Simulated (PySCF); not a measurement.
**TPSS/cc-pVDZ run of GaPH3Cl3 (SMILES [PH3+][Ga-]([Cl])([Cl])[Cl])**

Aim: the energy change on altering one bond length of GaPH3Cl3 at TPSS/cc-pVDZ, from 2 runs. The job is set up through a Python script.

Program for the calculation: PySCF 2.14.0.

2 further runs of the same task are left out: 2 set aside as unsound or not needed.

## 1. The molecule

GaPH3Cl3 has 8 atoms, charge 0, and is taken as a singlet. SMILES: `[PH3+][Ga-]([Cl])([Cl])[Cl]`. Geometry: relaxed at PBE0-D4/def2-TZVP.

Bond lengths: P1–Ga2 2.487 Å, Ga2–Cl3 2.153 Å, Ga2–Cl4 2.153 Å, Ga2–Cl5 2.153 Å, P1–H6 1.407 Å, P1–H7 1.407 Å, P1–H8 1.407 Å. Some angles: P1–Ga2–Cl3 100.2°, P1–Ga2–Cl4 100.2°, P1–Ga2–Cl5 100.2°, Cl3–Ga2–Cl4 117.0°, Cl3–Ga2–Cl5 116.9°, Cl4–Ga2–Cl5 116.9°, Ga2–P1–H6 117.3°, Ga2–P1–H7 117.1°, Ga2–P1–H8 117.1°, H6–P1–H7 100.8°.

## 2. A single-point energy at TPSS/cc-pVDZ

Contents of calc.py:

```python
from pyscf import gto, dft

molecule = gto.M(
    atom='''
P       -1.022900      -0.126700       0.469800
Ga       1.222800       0.133700      -0.565700
Cl       2.062900      -1.803600      -0.144000
Cl       0.659500       0.530100      -2.605600
Cl       1.978300       1.794200       0.577800
H       -1.882300       0.986400       0.432900
H       -1.065100      -0.446800       1.839000
H       -1.861100      -1.124400      -0.060100
''',
    spin=0,
    basis='cc-pvdz',
    max_memory=1860,
    charge=0,
    verbose=3,
)

myscf = dft.RKS(molecule)
myscf.xc = 'tpss'
myscf.conv_tol = 1e-10
myscf.grids.level = 5
myscf.kernel()
if not myscf.converged:
    myscf = myscf.newton().run(myscf.mo_coeff, myscf.mo_occ)

etot = myscf.e_tot
print('Final energy', etot)
```

Run with:

```bash
OMP_NUM_THREADS=1 python calc.py
```

Standard output:

```text
converged SCF energy = -3648.8399957468
Final energy -3648.839995746802
```

It took 47 s on 1 thread of Intel Xeon Platinum 8375C at 2.90GHz (Ice Lake), shared host; peak memory 0.66 GiB.

## 3. The distorted shape at the same level

Contents of calc.py:

```python
from pyscf import gto, dft

mol = gto.M(
    atom='''
P       -0.765058      -0.460659       0.480871
Ga       1.480642      -0.200259      -0.554629
Cl       2.320742      -2.137559      -0.132929
Cl       0.917342       0.196141      -2.594529
Cl       2.236142       1.460241       0.588871
H       -1.882300       0.986400       0.432900
H       -0.807258      -0.780759       1.850071
H       -1.603258      -1.458359      -0.049029
''',
    basis='cc-pvdz',
    verbose=4,
    max_memory=1860,
)

mf = dft.RKS(mol)
mf.xc = 'tpss'
mf.grids.level = 5
mf.conv_tol = 1e-10
mf.kernel()
if not mf.converged:
    mf = mf.newton().run(mf.mo_coeff, mf.mo_occ)

energy = mf.e_tot
print('Final energy', energy)
```

Run with:

```bash
OMP_NUM_THREADS=1 python calc.py
```

Standard output:

```text
PySCF version 2.14.0

[INPUT] num. atoms = 8
[INPUT] num. electrons = 100
[INPUT] charge = 0
[INPUT] spin (= nelec alpha-beta = 2S) = 0
[INPUT] symmetry False subgroup None
[INPUT] Mole.unit = angstrom
[INPUT] Symbol           X                Y                Z      unit          X                Y                Z       unit  Magmom
[INPUT]  1 P     -0.765058000000  -0.460659000000   0.480871000000 AA   -1.445750089407  -0.870519346816   0.908714491246 Bohr   0.0
[INPUT]  2 Ga     1.480642000000  -0.200259000000  -0.554629000000 AA    2.798007868528  -0.378434663979  -1.048096910741 Bohr   0.0
[INPUT]  3 Cl     2.320742000000  -2.137559000000  -0.132929000000 AA    4.385566785775  -4.039401085099  -0.251199404012 Bohr   0.0
[INPUT]  4 Cl     0.917342000000   0.196141000000  -2.594529000000 AA    1.733525142561   0.370652771798  -4.902949232242 Bohr   0.0
[INPUT]  5 Cl     2.236142000000   1.460241000000   0.588871000000 AA    4.225695955637   2.759455565861   1.112804912699 Bohr   0.0
[INPUT]  6 H     -1.882300000000   0.986400000000   0.432900000000 AA   -3.557031484269   1.864025849271   0.818062439324 Bohr   0.0
[INPUT]  7 H     -0.807258000000  -0.780759000000   1.850071000000 AA   -1.525496531864  -1.475420679289   3.496127501000 Bohr   0.0
[INPUT]  8 H     -1.603258000000  -1.458359000000  -0.049029000000 AA   -3.029718527018  -2.755899101295  -0.092651382161 Bohr   0.0

nuclear repulsion = 775.307150038375
number of shells = 35
number of NR pGTOs = 262
number of NR cGTOs = 114
basis = cc-pvdz
ecp = {}

******** <class 'pyscf.dft.rks.RKS'> ********
method = RKS
initial guess = minao
damping factor = 0
level_shift factor = 0
DIIS = <class 'pyscf.scf.diis.CDIIS'>
diis_start_cycle = 1
diis_space = 8
diis_damp = 0
SCF conv_tol = 1e-10
SCF conv_tol_grad = None
SCF max_cycles = 50
direct_scf = True
direct_scf_tol = 1e-13
XC library pyscf.dft.libxc version 7.0.0
    S. Lehtola, C. Steigemann, M. J.T. Oliveira, and M. A.L. Marques.,  SoftwareX 7, 1–5 (2018)
XC functionals = tpss
    J. Tao, J. P. Perdew, V. N. Staroverov, and G. E. Scuseria.,  Phys. Rev. Lett. 91, 146401 (2003)
    J. Tao, J. P. Perdew, V. N. Staroverov, and G. E. Scuseria.,  Phys. Rev. Lett. 91, 146401 (2003)
radial grids:
    Treutler-Ahlrichs [JCP 102, 346 (1995); DOI:10.1063/1.469408] (M4) radial grids

becke partition: Becke, JCP 88, 2547 (1988); DOI:10.1063/1.454033
pruning grids: <function nwchem_prune>
grids dens level: 5
symmetrized grids: False
atomic radii adjust function: <function treutler_atomic_radii_adjust>
small_rho_cutoff = 0
Set gradient conv threshold to 1e-05
Initial guess from minao.
tot grids = 288632
init E= -3648.48907937641
  HOMO = -0.302802487887992  LUMO = -0.0999147732999819  gap/eV = 5.52086
cycle= 1 E= -3648.70627680551  delta_E= -0.217  |g|= 0.571  |ddm|= 2.28
  HOMO = -0.209616228419978  LUMO = -0.15589073471982  gap/eV = 1.46195
cycle= 2 E= -3648.51919735515  delta_E= 0.187  |g|= 0.956  |ddm|= 1.69
  HOMO = -0.259168591251993  LUMO = -0.112390191951188  gap/eV = 3.99404
cycle= 3 E= -3648.7986182364  delta_E= -0.279  |g|= 0.115  |ddm|= 1.14
  HOMO = -0.269296675150386  LUMO = -0.119328578022533  gap/eV = 4.08084
cycle= 4 E= -3648.80268933043  delta_E= -0.00407  |g|= 0.0342  |ddm|= 0.151
  HOMO = -0.265882338229489  LUMO = -0.119745016498559  gap/eV = 3.97660
cycle= 5 E= -3648.80307116562  delta_E= -0.000382  |g|= 0.0109  |ddm|= 0.0492
  HOMO = -0.266392807708704  LUMO = -0.119360940730484  gap/eV = 4.00094
cycle= 6 E= -3648.80311826406  delta_E= -4.71e-05  |g|= 0.00243  |ddm|= 0.015
  HOMO = -0.266571860954633  LUMO = -0.119243370188168  gap/eV = 4.00901
cycle= 7 E= -3648.80312062615  delta_E= -2.36e-06  |g|= 0.00055  |ddm|= 0.00342
  HOMO = -0.266545694474442  LUMO = -0.119222496622402  gap/eV = 4.00887
cycle= 8 E= -3648.80312071971  delta_E= -9.36e-08  |g|= 0.000213  |ddm|= 0.000877
  HOMO = -0.266538290784925  LUMO = -0.119215698747252  gap/eV = 4.00885
cycle= 9 E= -3648.80312073468  delta_E= -1.5e-08  |g|= 3.4e-05  |ddm|= 0.000291
  HOMO = -0.266541031737553  LUMO = -0.119213397038328  gap/eV = 4.00899
cycle= 10 E= -3648.80312073508  delta_E= -4.02e-10  |g|= 1.15e-05  |ddm|= 5.53e-05
  HOMO = -0.266540874436717  LUMO = -0.119215174227068  gap/eV = 4.00894
cycle= 11 E= -3648.80312073515  delta_E= -6.55e-11  |g|= 1.05e-06  |ddm|= 1.49e-05
  HOMO = -0.266540870247236  LUMO = -0.11921527273039  gap/eV = 4.00893
Extra cycle  E= -3648.80312073514  delta_E= 5.46e-12  |g|= 1.11e-06  |ddm|= 2.37e-06
converged SCF energy = -3648.80312073514
Final energy -3648.8031207351437
```

Wall time 53 s (1 thread of Intel Xeon Platinum 8375C at 2.90GHz (Ice Lake), shared host); peak memory 0.66 GiB.

## 4. Results

At TPSS/cc-pVDZ:

```
                                                         quantity           value
                                        first shape: total energy  -3648.84000 Eh
                                       first shape: dipole moment          6.04 D
                                         first shape: HOMO energy        -7.22 eV
                                         first shape: LUMO energy        -1.52 eV
                                       first shape: HOMO–LUMO gap         5.71 eV
                                    distorted shape: total energy  -3648.80312 Eh
                                   distorted shape: dipole moment          5.83 D
                                     distorted shape: HOMO energy        -7.25 eV
                                     distorted shape: LUMO energy        -3.24 eV
                                   distorted shape: HOMO–LUMO gap         4.01 eV
energy change with the P1–H6 bond stretched from 1.407 to 1.829 Å        1.003 eV
```

In words: With the P1–H6 bond stretched from 1.407 to 1.829 Å the energy rises by 1.00 eV (97 kJ/mol). The first shape isn't relaxed at this level, so the change isn't measured from a minimum. Mulliken charges (first shape) run from -0.26 on Cl3 to +0.45 on Ga2; they depend strongly on the basis. Mulliken charges (distorted shape) run from -0.26 on Cl5 to +0.46 on Ga2; they depend strongly on the basis.
